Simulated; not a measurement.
# In3Pt9CO2: further runs, part 2 of 2

## 3. Electrostatic potential, PBE

input.yaml

```yaml
crystal:
  lattice:
    - [5.6398836867, 0.0, 0.0]
    - [-2.8199418434, 4.8842825471, 0.0]
    - [0.0, 0.0, 22.6049457471]
  atoms:
    - { symbol: In, position: [0.6666666667, 0.3333333333, 0.3539048529] }
    - { symbol: Pt, position: [0.6666666667, 0.8333333333, 0.3539048529] }
    - { symbol: Pt, position: [0.1666666667, 0.8333333333, 0.3539048529] }
    - { symbol: Pt, position: [0.1666666667, 0.3333333333, 0.3539048529] }
    - { symbol: In, position: [0.3333333333, 0.6666666667, 0.4557618934] }
    - { symbol: Pt, position: [0.3333333333, 0.1666666667, 0.4557618934] }
    - { symbol: Pt, position: [0.8333333333, 0.1666666667, 0.4557618934] }
    - { symbol: Pt, position: [0.8333333333, 0.6666666667, 0.4557618934] }
    - { symbol: In, position: [0.0, 0.0, 0.5576189338] }
    - { symbol: Pt, position: [0.0, 0.5, 0.5576189338] }
    - { symbol: Pt, position: [0.5, 0.5, 0.5576189338] }
    - { symbol: Pt, position: [0.5, 0.0, 0.5576189338] }
    - { symbol: O, position: [0.5, 0.0, 0.6735227732] }
    - { symbol: C, position: [0.2656908417, -0.0336719685, 0.6735227732] }
    - { symbol: O, position: [0.0313816834, -0.0673439369, 0.6735227732] }
hamiltonian:
  xc: pbe
  pseudopotentials: { kind: paw }
kpoints:
  mp_grid: { grid: [6, 6, 1] }
scf:
  occupations: { method: fermi_dirac, width: 0.05 }
output:
  forces: true
  eigenvalues: true
  write_density: true
  write_potential: true
  elf: true
  volumetric_format: npy
```

Potentials or basis: built-in PAW.

The run is started by

```
$ dft run input.yaml --threads 4 --pin off --max-ram 11264MiB --backend cpu --events-out ev --progress --plain --runs-dir out
```

The log of the run:

```text
Warning: RAYON_NUM_THREADS=4 ignored (pool sized by the plan → 4); use --threads N
Engine: dft, aarch64-unknown-linux-gnu
Pseudopotentials: kind: paw
[... 83 lines left out ...]
  k-point 1: bands = ["-94.4967", "-94.4839", "-94.4797", "-94.2583", "-94.1270", "-94.1113", "-94.1109", "-94.1042", "-94.1021", "-48.9200", "-48.8067", "-48.7880", "-48.7787", "-48.7710", "-48.7678", "-48.6516", "-48.6418", "-48.6346", "-48.6107", "-48.5635", "-48.5559", "-48.4993", "-48.4709", "-48.4676", "-48.4326", "-48.3783", "-48.3595", "-48.3519", "-48.3237", "-48.3147", "-48.3082", "-48.2492", "-48.2289", "-48.2186", "-48.2145", "-48.2045", "-20.5015", "-19.5148", "-10.8902", "-10.8815", "-10.8568", "-10.8209", "-10.8177", "-10.6414", "-10.5885", "-10.5704", "-10.5487", "-10.5357", "-10.5280", "-10.4842", "-10.4785", "-10.4453", "-10.4440", "-6.5391", "-5.9977", "-4.8296", "-4.6975", "-4.2463", "-3.8961", "-3.6099", "-2.4683", "-2.1610", "-2.0476", "-1.7550", "-1.6375", "-1.4217", "-1.2494", "-1.1909", "-1.1329", "-1.0951", "-1.0716", "-0.9908", "-0.7258", "-0.5874", "-0.4599", "-0.1177", "0.0585", "0.1768", "0.2836", "0.4289", "0.4819", "0.6201", "0.9981", "1.0101", "1.0446", "1.1749", "1.2645", "1.5601", "1.7026", "1.7108", "1.8628", "1.9563", "2.0603", "2.0717", "2.2210", "2.3058", "2.5053", "2.5539", "2.6876", "2.7324", "2.8261", "2.9147", "2.9889", "3.1366", "3.2486", "3.2920", "3.4453", "3.5652", "3.6871", "3.8716", "4.2475", "4.5055", "4.5355", "5.1532", "5.6877", "5.8331", "6.0629", "6.2559", "6.5083", "7.1164", "7.4405", "7.7953", "8.0196", "8.3054", "8.4176", "8.6266", "8.7985", "9.2126", "9.5237", "9.7211", "9.8854"]
  k-point 2: bands = ["-94.4956", "-94.4836", "-94.4812", "-94.2582", "-94.1257", "-94.1126", "-94.1111", "-94.1042", "-94.1021", "-48.8887", "-48.7999", "-48.7830", "-48.7736", "-48.7704", "-48.7485", "-48.6914", "-48.6673", "-48.6368", "-48.5723", "-48.5421", "-48.5328", "-48.5042", "-48.4585", "-48.4465", "-48.4319", "-48.3942", "-48.3906", "-48.3744", "-48.3666", "-48.3173", "-48.3114", "-48.2458", "-48.2289", "-48.2222", "-48.2128", "-48.2059", "-20.5010", "-19.5151", "-10.8808", "-10.8508", "-10.8341", "-10.8127", "-10.8047", "-10.6305", "-10.5787", "-10.5582", "-10.5381", "-10.5191", "-10.5149", "-10.4682", "-10.4607", "-10.4414", "-10.4284", "-6.5353", "-5.4008", "-4.7382", "-4.6796", "-4.2740", "-3.5816", "-3.4009", "-2.6624", "-2.0981", "-1.9647", "-1.7304", "-1.5521", "-1.4146", "-1.3111", "-1.1588", "-1.0404", "-0.9156", "-0.8358", "-0.8072", "-0.6664", "-0.4588", "-0.3313", "-0.1085", "-0.0064", "0.0932", "0.1049", "0.1518", "0.4579", "0.5868", "0.6127", "0.7818", "0.9032", "1.1209", "1.1450", "1.2204", "1.2535", "1.3748", "1.4863", "1.6407", "1.6891", "1.7761", "1.8331", "1.8982", "2.0713", "2.0808", "2.3246", "2.3981", "2.4290", "2.5353", "2.5973", "2.7671", "2.8690", "3.0961", "3.1982", "3.4403", "3.5922", "3.7978", "4.3775", "5.0192", "5.1034", "5.4481", "5.4744", "6.2583", "6.3027", "6.7094", "7.0313", "7.5638", "7.8900", "8.2368", "8.5960", "8.9152", "8.9927", "9.1323", "9.5344", "9.6164", "10.0677", "10.2938", "10.5200"]
  k-point 19: bands = ["-94.4946", "-94.4848", "-94.4810", "-94.2583", "-94.1260", "-94.1102", "-94.1077", "-94.1064", "-94.1054", "-48.8664", "-48.7951", "-48.7872", "-48.7693", "-48.7662", "-48.7267", "-48.7177", "-48.6980", "-48.6334", "-48.5890", "-48.5356", "-48.5194", "-48.4352", "-48.4245", "-48.4235", "-48.4212", "-48.4188", "-48.4078", "-48.4038", "-48.3993", "-48.3493", "-48.3169", "-48.2456", "-48.2272", "-48.2166", "-48.2150", "-48.2119", "-20.4903", "-19.5304", "-10.8768", "-10.8370", "-10.8236", "-10.8060", "-10.7972", "-10.6238", "-10.5708", "-10.5555", "-10.5300", "-10.5137", "-10.5081", "-10.4614", "-10.4554", "-10.4382", "-10.4158", "-6.2591", "-5.0965", "-4.7831", "-4.4794", "-4.2287", "-4.2077", "-2.9355", "-2.7152", "-2.1357", "-2.0689", "-1.8188", "-1.5842", "-1.4402", "-1.2434", "-1.0667", "-0.8591", "-0.8459", "-0.6570", "-0.6420", "-0.6018", "-0.5582", "-0.4091", "-0.1788", "-0.1003", "0.0366", "0.2386", "0.3449", "0.5030", "0.5254", "0.5766", "0.6321", "0.7515", "0.8329", "0.8540", "0.9943", "1.1556", "1.2490", "1.2691", "1.3296", "1.6733", "1.6823", "1.7717", "1.8016", "1.8294", "1.8624", "2.0023", "2.0936", "2.2232", "2.2885", "2.4307", "2.6541", "2.8003", "3.0453", "3.1821", "3.4266", "3.8191", "4.0351", "4.1504", "4.7924", "5.2904", "5.7158", "6.1851", "6.3393", "6.4404", "6.6754", "7.1502", "7.3267", "8.1969", "9.0293", "9.1278", "9.6520", "9.6851", "9.7228", "9.7935", "9.8834", "9.9067", "10.0070", "10.1471"]
```

v_z.tsv:

```text
# z_ang	v_es[eV]	v_tot_of_output_density[eV]	v_es_of_output_density[eV]
# format = dft-planar-average/11
# xc	pbe
# density_cutoff_ev	1680
# datasets	In=:simpson_from_first_knot:soft	Pt=:simpson_from_first_knot:soft	O=:simpson_from_first_knot:soft	C=:simpson_from_first_knot:soft
# lattice	5.639883687	0.000000000	0.000000000
# lattice	-2.819941843	4.884282547	0.000000000
# lattice	0.000000000	0.000000000	22.604945747
# sites	15
# site	49	2.819941844	1.628094182	7.999999999
# site	78	1.409970922	4.070235456	7.999999999
# site	78	-1.409970921	4.070235456	7.999999999
# site	78	0.000000000	1.628094182	7.999999999
# site	49	-0.000000000	3.256188365	10.302472874
# site	78	1.409970921	0.814047091	10.302472874
# site	78	4.229912765	0.814047091	10.302472874
# site	78	2.819941843	3.256188365	10.302472874
# site	49	0.000000000	0.000000000	12.604945746
# site	78	-1.409970922	2.442141274	12.604945746
# site	78	1.409970922	2.442141274	12.604945746
# site	78	2.819941843	0.000000000	12.604945746
# site	8	2.819941843	0.000000000	15.224945748
# site	6	1.593418437	-0.164463408	15.224945748
# site	8	0.366895030	-0.328926816	15.224945748
0.000000	8.334192e0	8.269482e0	8.334122e0
0.141281	8.342169e0	8.275493e0	8.342091e0
0.282562	8.349586e0	8.283227e0	8.349500e0
0.423843	8.357545e0	8.289185e0	8.357451e0
0.565124	8.364980e0	8.294807e0	8.364878e0
0.706405	8.372922e0	8.300028e0	8.372812e0
[... 152 lines left out ...]
22.322384	8.318797e0	8.254285e0	8.318742e0
22.463665	8.326793e0	8.261221e0	8.326731e0
```

Run time: 82 s. Hardware: 4 threads of Arm Neoverse V1, shared host; peak memory 2.5 GiB.

What came out:

| Item | Value |
| --- | --- |
| Free energy | -130884.5043 eV |
| Largest force | 5.143 eV/Å |
| Band gap on the k mesh | none (metal or under the smearing width) |

Forces on the atoms (eV/Å):
```
In   0.000  0.004 -1.085
Pt  -0.019 -0.025 -0.037
Pt   0.023 -0.020 -0.031
Pt   0.002  0.022  0.025
In  -0.005 -0.002 -0.022
Pt   0.024 -0.037 -0.009
Pt  -0.010 -0.045 -0.031
Pt  -0.005  0.020 -0.045
In  -0.225  0.049  0.502
Pt   0.049 -0.061 -0.115
Pt  -0.034 -0.007 -0.084
Pt   0.110  0.112 -0.369
O   -5.063 -0.671  0.603
C    0.299 -0.041  0.054
O    4.853  0.702  0.643
```

Caveat: an odd number of electrons without spin polarisation forces a metal; a magnetic or distorted state may lie lower. The run has no spin-orbit coupling, so splittings on Pt are missing.

## 4. Electrostatic potential, PBE

Edit input.yaml of step 3 so:

```diff
@@ -21,2 +21,3 @@
     - { symbol: O, position: [0.0313816834, -0.0673439369, 0.6735227732] }
+  periodic: [true, true, false]
 hamiltonian:
```

The run is started by

```
$ dft run input.yaml --threads 4 --pin off --max-ram 11264MiB --backend cpu --events-out ev --progress --plain --runs-dir out
```

It took 3 min on 4 threads of Arm Neoverse V1, shared host; peak memory 4 GiB.

Results (log left out):

```yaml
Free_energy: -130884.5010 eV
Largest_force: 5.138 eV/Å
Band_gap_on_the_k_mesh: none (metal or under the smearing width)
```

Forces in eV/Å, atoms in the order of the input:
```
In   0.000  0.004 -1.089
Pt  -0.017 -0.024 -0.035
Pt   0.021 -0.019 -0.029
Pt   0.002  0.019  0.027
In  -0.005 -0.002 -0.024
Pt   0.025 -0.036 -0.011
Pt  -0.011 -0.045 -0.032
Pt  -0.005  0.019 -0.046
In  -0.226  0.049  0.495
Pt   0.051 -0.059 -0.112
Pt  -0.035 -0.006 -0.082
Pt   0.108  0.110 -0.372
O   -5.056 -0.669  0.617
C    0.304 -0.041  0.036
O    4.843  0.701  0.656
```

Levels at points of the mesh, in eV from the Fermi level:
```tsv
k point	band 105	band 106	band 107	band 108	band 109	band 110	band 111	band 112
(0.00, 0.00, 0.00)	-0.21	-0.09	-0.06	0.24	0.53	0.53	0.60	1.14
(0.00, -0.50, 0.00)	-0.81	-0.57	-0.44	-0.16	0.22	0.35	0.53	1.27
(-0.50, 0.00, 0.00)	-0.80	-0.56	-0.40	-0.17	0.23	0.40	0.60	1.21
(-0.50, -0.50, 0.00)	-0.80	-0.55	-0.41	-0.17	0.22	0.44	0.55	1.20
```

Caveat: an odd number of electrons without spin polarisation forces a metal; a magnetic or distorted state may lie lower.

## 5. The runs side by side

```tsv
boundary along the surface normal	gap on the mesh (eV)	largest force (eV/Å)
dipole_correction	none	5.14
images	none	5.14
isolated	none	5.14
```

Alike in all rows: task electrostatic potential; level PBE; potentials or basis built-in PAW; no spin polarisation; cell CO2 (flat) over a top site of the (1 1 1) slab of InPt3, cut from the database cell, not relaxed; k mesh 6 × 6 × 1; cutoff (eV) 420; smearing fermi-dirac 0.05 eV.

Caveats: an odd number of electrons without spin polarisation forces a metal; a magnetic or distorted state may lie lower.

Total energies depend on the potentials used, so only differences within one code and one set of settings carry meaning.
